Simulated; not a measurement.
**H₄OSiZn: single points with varied inputs**

How do the results and run time of H₄OSiZn respond when the settings are drawn wide?

Method: the settings change from run to run; program: unnamed code, Gaussian basis.

### 1 The molecule

An earlier PBE0-D4 in a triple-zeta def2 set relaxation fixed the geometry.

SMILES `[OH][Zn][SiH3]`, 7 atoms, charge 0, spin multiplicity 1.

Atoms are counted from 1 here; the program's logs count them from 0.

Bond lengths: O1–Zn2 1.783 Å, O1–H4 0.958 Å, Zn2–Si3 2.341 Å, Si3–H5 1.489 Å, Si3–H6 1.489 Å, Si3–H7 1.490 Å. Angles: Zn2–O1–H4 118.0°, O1–Zn2–Si3 176.1°, Zn2–Si3–H5 111.3°, Zn2–Si3–H6 111.4°, Zn2–Si3–H7 110.9°, H5–Si3–H6 107.8°, H5–Si3–H7 107.7°, H6–Si3–H7 107.6°.

### 2 BHLYP/x2c-TZVPPall

Set apart from the defaults: high accuracy.

The input, in.yaml:

```yaml
crystal:
  periodic: [false, false, false]
  atoms:
    - {symbol: O, position_ang: [-1.553243, -2.295047, -0.125978]}
    - {symbol: Zn, position_ang: [-0.546786, -0.825187, -0.042941]}
    - {symbol: Si, position_ang: [0.903386, 1.008898, 0.063636]}
    - {symbol: H, position_ang: [-2.504712, -2.187179, -0.153909]}
    - {symbol: H, position_ang: [2.075944, 0.823447, -0.835024]}
    - {symbol: H, position_ang: [1.416873, 1.215754, 1.445943]}
    - {symbol: H, position_ang: [0.208537, 2.259313, -0.351727]}
basis:
  gaussian: {orbitals: x2c-TZVPPall}
hamiltonian: {xc: {name: BHLYP}}
accuracy: high
```

Run with:

```console
> dft run in.yaml --threads 2 --pin off --events-out ev --progress --plain --max-ram 4352MiB
```

Output:

```text
Functional definition: BHLYP
  name "BHLYP"
  cite "Becke, J. Chem. Phys. 98, 1372 (1993) doi:10.1063/1.464304"
  cite "Becke, Phys. Rev. A 38, 3098 (1988) doi:10.1103/PhysRevA.38.3098"
  cite "Lee, Yang & Parr, Phys. Rev. B 37, 785 (1988) doi:10.1103/PhysRevB.37.785"
  parameter a = 0.5
  exchange = (1 - a)*b88_x + a*exact_x
  correlation = lyp_c
3217 factors; integrals over basis functions are off by at most 1.1e-7 eV
mean field evaluation 1: about -58870.4086 eV, gradient 5.8e1 eV
mean field evaluation 2: about -58858.8633 eV, gradient 1.0e2 eV
mean field evaluation 4: about -58875.8958 eV, gradient 1.6e0 eV
mean field evaluation 8: about -58876.0191 eV, gradient 4.5e-1 eV
mean field evaluation 16: about -58876.0192 eV, gradient 3.5e-5 eV
mean field -58876.01924326 eV, -2163.6537995906 hartree, gradient 3.4e-8 eV, S^2 0.000000; 0 other end points of the search recorded, 0 dependent functions left out
reference -58876.01927197 eV, -2163.6538006457 hartree; 28, 28 occupied and 165, 165 virtual orbitals, 3217 factors
Total energy: -58876.01927197 eV, -2163.6538006457 hartree
Relativity: scalar
```

Run time: 28 s. Hardware: 2 threads of AMD EPYC 7R43, shared host; peak memory 0.93 GiB.

### 3 LC-wPBE/def2-SVP

in.yaml, as its differences from that of step 2:

```diff
@@ -11,4 +11,4 @@
 basis:
-  gaussian: {orbitals: x2c-TZVPPall}
-hamiltonian: {xc: {name: BHLYP}}
-accuracy: high
+  gaussian: {orbitals: def2-SVP}
+hamiltonian: {xc: {name: LC-wPBE}}
+output: {forces: true}
```

The command is unchanged.

Output:

```text
Functional definition: LC-wPBE
  name "LC-wPBE"
  cite "Vydrov & Scuseria, J. Chem. Phys. 125, 234109 (2006) doi:10.1063/1.2409292"
  cite "Heyd & Scuseria, J. Chem. Phys. 120, 7274 (2004) doi:10.1063/1.1668634"
  cite "Ernzerhof & Perdew, J. Chem. Phys. 109, 3313 (1998) doi:10.1063/1.476928"
  cite "Perdew, Burke & Ernzerhof, Phys. Rev. Lett. 77, 3865 (1996) doi:10.1103/PhysRevLett.77.3865"
  parent pbe
  parameter omega = 0.4/bohr
  exchange = pbe_x_sr(omega) + exact_x_lr(omega)
  correlation = pbe_c
929 factors; their error is unknown
255 factors; integrals over basis functions are off by at most 8.4e-5 eV
mean field evaluation 1: about -58382.8943 eV, gradient 5.7e1 eV
mean field evaluation 2: about -58379.2214 eV, gradient 7.5e1 eV
mean field evaluation 4: about -58388.7668 eV, gradient 1.0e0 eV
mean field evaluation 8: about -58388.7707 eV, gradient 1.9e-2 eV
mean field evaluation 16: about -58388.7111 eV, gradient 4.9e-5 eV
mean field -58388.71105416 eV, -2145.7455539507 hartree, gradient 4.9e-5 eV, S^2 0.000000; 0 other end points of the search recorded, 0 dependent functions left out
the calculation of the forces begins
reference -58388.71105417 eV, -2145.7455539510 hartree; 28, 28 occupied and 55, 55 virtual orbitals, 929 factors
Total energy: -58388.71105417 eV, -2145.7455539510 hartree
Atom 0 at    -1.553243    -2.295047    -0.125978 Å, force     0.418213     0.427015     0.028655 eV/Å
Atom 1 at    -0.546786    -0.825187    -0.042941 Å, force    -0.137958    -0.287024    -0.014041 eV/Å
Atom 2 at     0.903386     1.008898     0.063636 Å, force    -0.209177    -0.242712    -0.014979 eV/Å
Atom 3 at    -2.504712    -2.187179    -0.153909 Å, force    -0.169365    -0.016526    -0.006193 eV/Å
Atom 4 at     2.075944     0.823447    -0.835024 Å, force     0.065016     0.013548    -0.034466 eV/Å
Atom 5 at     1.416873     1.215754     1.445943 Å, force     0.038781     0.029522     0.055914 eV/Å
Atom 6 at     0.208537     2.259313    -0.351727 Å, force    -0.005510     0.076177    -0.014890 eV/Å
Dipole moment:    -0.193276     0.240461     0.002487 e Å
```

It took 2.1 s on 2 threads of AMD EPYC 7R43, shared host.

Largest force 0.598 eV/Å, dipole 1.48 D.

### 4 SPW92/x2c-TZVPPall

This run has a point charge of 2.00 e beside it.

in.yaml, as its differences from that of step 3:

```diff
@@ -11,4 +11,3 @@
 basis:
-  gaussian: {orbitals: def2-SVP}
-hamiltonian: {xc: {name: LC-wPBE}}
-output: {forces: true}
+  gaussian: {orbitals: x2c-TZVPPall, point_charges: [{charge: 2.00, position_ang: [6.180, -0.238, -0.927]}]}
+hamiltonian: {xc: {name: SPW92}}
```

Same command.

Output:

```text
Functional definition: SPW92
  name "SPW92"
  cite "Dirac, Proc. Camb. Phil. Soc. 26, 376 (1930) doi:10.1017/S0305004100016108"
  cite "Slater, Phys. Rev. 81, 385 (1951) doi:10.1103/PhysRev.81.385"
  cite "Perdew & Wang, Phys. Rev. B 45, 13244 (1992) doi:10.1103/PhysRevB.45.13244"
  exchange = slater_x
  correlation = pw_c
1178 factors; their error is unknown
mean field evaluation 1: about -58736.6565 eV, gradient 1.0e2 eV
mean field evaluation 2: about -58572.1676 eV, gradient 2.8e2 eV
mean field evaluation 4: about -58747.7431 eV, gradient 4.3e1 eV
mean field evaluation 8: about -58750.0434 eV, gradient 1.7e-1 eV
mean field evaluation 16: about -58750.0281 eV, gradient 7.1e-5 eV
mean field -58750.02812231 eV, -2159.0237112955 hartree, gradient 7.3e-5 eV, S^2 0.000000; 0 other end points of the search recorded, 0 dependent functions left out
reference -58750.02816252 eV, -2159.0237127731 hartree; 28, 28 occupied and 165, 165 virtual orbitals, 1178 factors
Total energy: -58750.02816252 eV, -2159.0237127731 hartree
Relativity: scalar
```

It took 2 s on 2 threads of AMD EPYC 7R43, shared host.

### 5 SPW92/cc-pVTZ-DK

Options: coordinates scaled by 0.96.

The input, in.yaml:

```yaml
crystal:
  periodic: [false, false, false]
  atoms:
    - {symbol: O, position_ang: [-1.491113, -2.203245, -0.120939]}
    - {symbol: Zn, position_ang: [-0.524914, -0.792179, -0.041224]}
    - {symbol: Si, position_ang: [0.867251, 0.968542, 0.061091]}
    - {symbol: H, position_ang: [-2.404524, -2.099692, -0.147753]}
    - {symbol: H, position_ang: [1.992906, 0.790509, -0.801623]}
    - {symbol: H, position_ang: [1.360198, 1.167124, 1.388105]}
    - {symbol: H, position_ang: [0.200196, 2.168941, -0.337658]}
basis:
  gaussian: {orbitals: cc-pVTZ-DK}
hamiltonian: {xc: {name: SPW92}}
```

The command is unchanged.

Output:

```text
Functional definition: SPW92
  name "SPW92"
  cite "Dirac, Proc. Camb. Phil. Soc. 26, 376 (1930) doi:10.1017/S0305004100016108"
  cite "Slater, Phys. Rev. 81, 385 (1951) doi:10.1103/PhysRev.81.385"
  cite "Perdew & Wang, Phys. Rev. B 45, 13244 (1992) doi:10.1103/PhysRevB.45.13244"
  exchange = slater_x
  correlation = pw_c
1196 factors; their error is unknown
mean field evaluation 1: about -58737.5206 eV, gradient 1.0e2 eV
mean field evaluation 2: about -58603.0672 eV, gradient 2.8e2 eV
mean field evaluation 4: about -58747.7247 eV, gradient 4.5e1 eV
mean field evaluation 8: about -58750.1555 eV, gradient 1.2e-1 eV
mean field evaluation 16: about -58750.1034 eV, gradient 1.3e-4 eV
mean field -58750.10336052 eV, -2159.0264762487 hartree, gradient 3.1e-5 eV, S^2 0.000000; 0 other end points of the search recorded, 0 dependent functions left out
reference -58750.10340676 eV, -2159.0264779481 hartree; 28, 28 occupied and 160, 160 virtual orbitals, 1196 factors
Total energy: -58750.10340676 eV, -2159.0264779481 hartree
Relativity: scalar
```

It took 2.8 s on 2 threads of AMD EPYC 7R43, shared host.

### 6 RPBE/6-31G

Options: D3(BJ) dispersion.

The input, in.yaml:

```yaml
crystal:
  periodic: [false, false, false]
  atoms:
    - {symbol: O, position_ang: [-1.553243, -2.295047, -0.125978]}
    - {symbol: Zn, position_ang: [-0.546786, -0.825187, -0.042941]}
    - {symbol: Si, position_ang: [0.903386, 1.008898, 0.063636]}
    - {symbol: H, position_ang: [-2.504712, -2.187179, -0.153909]}
    - {symbol: H, position_ang: [2.075944, 0.823447, -0.835024]}
    - {symbol: H, position_ang: [1.416873, 1.215754, 1.445943]}
    - {symbol: H, position_ang: [0.208537, 2.259313, -0.351727]}
basis:
  gaussian: {orbitals: 6-31G}
hamiltonian: {xc: {name: RPBE}, dispersion: d3bj}
output: {forces: true}
```

Same command.

Output:

```text
Functional definition: RPBE
  name "RPBE"
  cite "Hammer, Hansen & Nørskov, Phys. Rev. B 59, 7413 (1999) doi:10.1103/PhysRevB.59.7413"
  cite "Perdew, Burke & Ernzerhof, Phys. Rev. Lett. 77, 3865 (1996) doi:10.1103/PhysRevLett.77.3865"
  parameter kappa = 0.804
  parameter beta = 0.06672455060314922
  exchange = rpbe_x(kappa = kappa, mu = beta*pi^2/3)
  correlation = pbe_c(beta = beta)
633 factors; integrals over basis functions are off by at most 3.3e-4 eV
mean field evaluation 1: about -58387.4326 eV, gradient 7.4e1 eV
mean field evaluation 2: about -58262.9205 eV, gradient 2.0e2 eV
mean field evaluation 4: about -58396.0776 eV, gradient 2.1e1 eV
mean field evaluation 8: about -58396.5976 eV, gradient 5.4e-1 eV
mean field evaluation 16: about -58396.5884 eV, gradient 8.2e-5 eV
mean field -58396.58835413 eV, -2146.0350393852 hartree, gradient 8.2e-5 eV, S^2 0.000000; 0 other end points of the search recorded, 0 dependent functions left out
the calculation of the forces begins
reference -58396.58840035 eV, -2146.0350410834 hartree; 28, 28 occupied and 31, 31 virtual orbitals, 633 factors
Total energy: -58397.41264767 eV, -2146.0653316139 hartree
Atom 0 at    -1.553243    -2.295047    -0.125978 Å, force     1.117964     0.053042     0.038810 eV/Å
Atom 1 at    -0.546786    -0.825187    -0.042941 Å, force     0.203927     0.086920     0.008427 eV/Å
Atom 2 at     0.903386     1.008898     0.063636 Å, force    -0.455029    -0.584650    -0.028127 eV/Å
Atom 3 at    -2.504712    -2.187179    -0.153909 Å, force    -1.288775    -0.086786    -0.045535 eV/Å
Atom 4 at     2.075944     0.823447    -0.835024 Å, force     0.417927    -0.017209    -0.291274 eV/Å
Atom 5 at     1.416873     1.215754     1.445943 Å, force     0.201353     0.108150     0.451903 eV/Å
Atom 6 at     0.208537     2.259313    -0.351727 Å, force    -0.197367     0.440533    -0.134203 eV/Å
Dipole moment:    -0.229340     0.233541     0.000688 e Å
```

Run time: 2 s. Hardware: 2 threads of AMD EPYC 7R43, shared host.

Largest force 1.292 eV/Å, dipole 1.57 D.

(Continued in part 2 of 2.)
